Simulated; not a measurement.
# K2GaAuBr6: energies, forces and stress near the listed structure, part 2 of 2

How do energy, forces, pressure and gap of K2GaAuBr6 change under random distortions, further strains and shifts, distortions that keep the symmetry? Each case is one self-consistent run.

DFT PBE, scalar-relativistic, plane waves, PAW. Earlier steps stand in the parts before.

## 6. A change within the space group

What differs from the listed cell: strain xx, yy, zz, yz, xz, xy = -0.9, -0.9, -0.9, +0.0, +0.0, +0.0 %; atoms moved by 0.03 Å root mean square, at most 0.04 Å.

input.yaml reads:

```yaml
crystal:
  lattice:
    - [0.0, 5.353886677, 5.353886677]
    - [5.353886677, 0.0, 5.353886677]
    - [5.353886677, 5.353886677, 0.0]
  atoms:
    - { symbol: K, position: [0.75, 0.75, 0.75] }
    - { symbol: K, position: [0.25, 0.25, 0.25] }
    - { symbol: Ga, position: [0.0, 0.0, 0.0] }
    - { symbol: Au, position: [0.5, 0.5, 0.5] }
    - { symbol: Br, position: [0.7609580322, 0.2390419678, 0.2390419678] }
    - { symbol: Br, position: [0.2390419678, 0.2390419678, 0.7609580322] }
    - { symbol: Br, position: [0.2390419678, 0.7609580322, 0.7609580322] }
    - { symbol: Br, position: [0.2390419678, 0.7609580322, 0.2390419678] }
    - { symbol: Br, position: [0.7609580322, 0.2390419678, 0.7609580322] }
    - { symbol: Br, position: [0.7609580322, 0.7609580322, 0.2390419678] }
basis:
  ecutwfc: 420
kpoints:
  mp_grid: { grid: [6, 6, 6] }
hamiltonian:
  xc: pbe
scf:
  occupations: { method: gaussian, width: 0.1 }
output:
  forces: true
  stress: true
  eigenvalues: true
```

Launch:

```sh
> dft run input.yaml --threads 2 --pin off --max-ram 2662MiB --backend cpu --events-out ev --progress --plain --runs-dir out
```

Standard output, shortened:

```text
Warning: RAYON_NUM_THREADS=2 ignored (pool sized by the plan → 2); use --threads N
[...]
Pseudopotentials: kind: paw
Pseudopotential: K, paw, valence charge 9, recommended cutoff 420 eV (normal), K.paw
Pseudopotential: Ga, paw, valence charge 13, recommended cutoff 420 eV (normal), Ga.paw
Pseudopotential: Au, paw, valence charge 19, recommended cutoff 420 eV (normal), Au.paw
Pseudopotential: Br, paw, valence charge 7, recommended cutoff 420 eV (normal), Br.paw
Functional definition: PBE
[...]
Crystal: 10 atoms, lattice volume = 306.929 Å³
Basis set: ecut = 420 eV, 5985 PW (Γ), exchange–correlation on 108×108×108 points (8 copies of the dense FFT grid, shifted against one another)
Bands: 56, of which v1, the nominal top of the filled ones, is band 46 counted from 1 (45 counted from 0)
Symmetry: 48 space group operations
[...]
SCF converged after 6 iterations
Free energy (F): -36716.478313 eV
[...]
E sigma→0 (E₀):  -36716.475351 eV
Entropy (-TS):   -0.005924 eV (-0.592 meV/atom)
Fermi energy:    4.016553 eV
[...]
--- Forces (eV/Å), atoms counted from 1 ---
  atom   1  K     -0.00000000     0.00000000    -0.00000000
  atom   2  K     -0.00000000     0.00000000    -0.00000000
  atom   3  Ga     0.00000000    -0.00000000    -0.00000000
  atom   4  Au     0.00000000     0.00000000    -0.00000000
  atom   5  Br     0.34250336    -0.00000000    -0.00000000
  atom   6  Br     0.00000000    -0.00000000     0.34250336
  atom   7  Br    -0.34250336     0.00000000     0.00000000
  atom   8  Br     0.00000000     0.34250336     0.00000000
[...]
--- Stress (GPa, compression-positive) ---
        0.939684       0.000000      -0.000000
        0.000000       0.939684      -0.000000
        0.000000       0.000000       0.939684
  P = ⅓ Tr σ = 0.9397 GPa (9.397 kbar)
--- Band table (eV; the first three rows and the last of 16) ---
[...]
```

Wall time 19 s (2 threads of an x86-64 CPU, shared host); peak memory 0.75 GiB.

## 7. Changed: mp_grid.grid [2, 2, 2], mp_grid.shift [0.5, 0.5, 0.5]

Changes to input.yaml since step 6:

```diff
@@ -19,3 +19,3 @@
 kpoints:
-  mp_grid: { grid: [6, 6, 6] }
+  mp_grid: { grid: [2, 2, 2], shift: [0.5, 0.5, 0.5] }
 hamiltonian:
@@ -26,3 +26,3 @@
   forces: true
+  eigenvalues: true
   stress: true
-  eigenvalues: true
```

Launch:

```sh
> dft run input.yaml --threads 2 --pin off --max-ram 2662MiB --backend cpu --events-out ev --progress --plain --runs-dir out
```

Standard output, shortened:

```text
Warning: crystal.symmetry: narrowed to the stabiliser of the k-point mesh — unitary ops 48 → 12; excluded 36 operations that carry a point of the 2×2×2 mesh (shift [0.5, 0.5, 0.5]) off the mesh (the run samples exactly the mesh kpoints.mp_grid names, as under crystal.symmetry.detect: [...]
Warning: RAYON_NUM_THREADS=2 ignored (pool sized by the plan → 2); use --threads N
[...]
[... 6 set-up lines as earlier in the session ...]
[...]
Crystal: 10 atoms, lattice volume = 306.929 Å³
Basis set: ecut = 420 eV, 5985 PW (Γ), exchange–correlation on 108×108×108 points (8 copies of the dense FFT grid, shifted against one another)
[...]
SCF iter   8: F=-36716.389697 eV  HF=-36716.389697 eV  |F-HF|=2.32e-8  |Δ(HF+E_count)|=   2.14e-7  Δρ=4.18e-6  dr2=6.36e-8  ethr=1.09e-10  ⟨swp⟩=10.0  Hψ=593  notcnv=0
[...]
SCF converged after 8 iterations
Free energy (F): -36716.389697 eV
[...]
E sigma→0 (E₀):  -36716.382407 eV
Entropy (-TS):   -0.014581 eV (-1.458 meV/atom)
Fermi energy:    3.889167 eV
[...]
--- Forces (eV/Å), atoms counted from 1 ---
  atom   1  K      0.00024582     0.00024582     0.00024582
  atom   2  K     -0.00024582    -0.00024582    -0.00024582
  atom   3  Ga     0.00000000     0.00000000     0.00000000
  atom   4  Au     0.00000000    -0.00000000    -0.00000000
  atom   5  Br     0.24577335    -0.01832675    -0.01832675
  atom   6  Br    -0.01832675    -0.01832675     0.24577335
  atom   7  Br    -0.24577335     0.01832675     0.01832675
  atom   8  Br    -0.01832675     0.24577335    -0.01832675
[...]
--- Stress (GPa, compression-positive) ---
        1.000129      -0.166057      -0.166057
       -0.166057       1.000129      -0.166057
       -0.166057      -0.166057       1.000129
  P = ⅓ Tr σ = 1.0001 GPa (10.001 kbar)
--- Band table (eV) ---
[...]
```

Run time: 5.2 s. Hardware: 2 threads of an x86-64 CPU, shared host; peak memory 0.57 GiB.

| run | ending | energy change | pressure (GPa) | gap (eV) | force (eV/Å) | cycles | time |
| --- | --- | --- | --- | --- | --- | --- | --- |
| step 6 | converged | 0 | 0.9 | 0.00 | 0.34 | 6 | 19 s |
| variant | converged | +8.9 meV/atom | 1.0 | 0.23 | 0.25 | 8 | 5.2 s |

Changing the k-point mesh moves the energy by +8.9 meV/atom, and a gap of 0.23 eV opens on the mesh and the largest force goes from 0.34 to 0.25 eV/Å. Sampling errors of the energy have no fixed sign. A gap read on a mesh depends on which points the mesh holds, and a coarse mesh shifts the density too. Cost: 8 SCF cycles against 6, 5.2 s against 19 s. The variant is not converged in its settings.

## 8. Results

The summary covers parts 1 to 2.

```
step                                    case  energy (meV/atom)  pressure (GPa)  largest force (eV/Å)  gap on the mesh (eV)
   2    a distortion that keeps the symmetry               +0.0            -1.1                  0.87                  0.00
   3         a change within the space group              -35.6            -1.9                  0.42                  0.00
   4  random moves and strain, cell strained              -45.6            -2.4                  0.15                  0.00
   5         a change within the space group              -50.3            -2.0                  0.27                  0.00
   6         a change within the space group              -75.8             0.9                  0.34                  0.00
```

Energies are counted from step 2, with the smearing taken to zero. A gap of 0.00 means none on the mesh at this level.

What this shows: Among the distorted cells of the listed formula and level the largest force, 0.87 eV/Å, comes in step 2, shared by 6 atoms. The distorted cells of the listed formula and level show no gap on the mesh. Spin-orbit coupling is left out for Au.
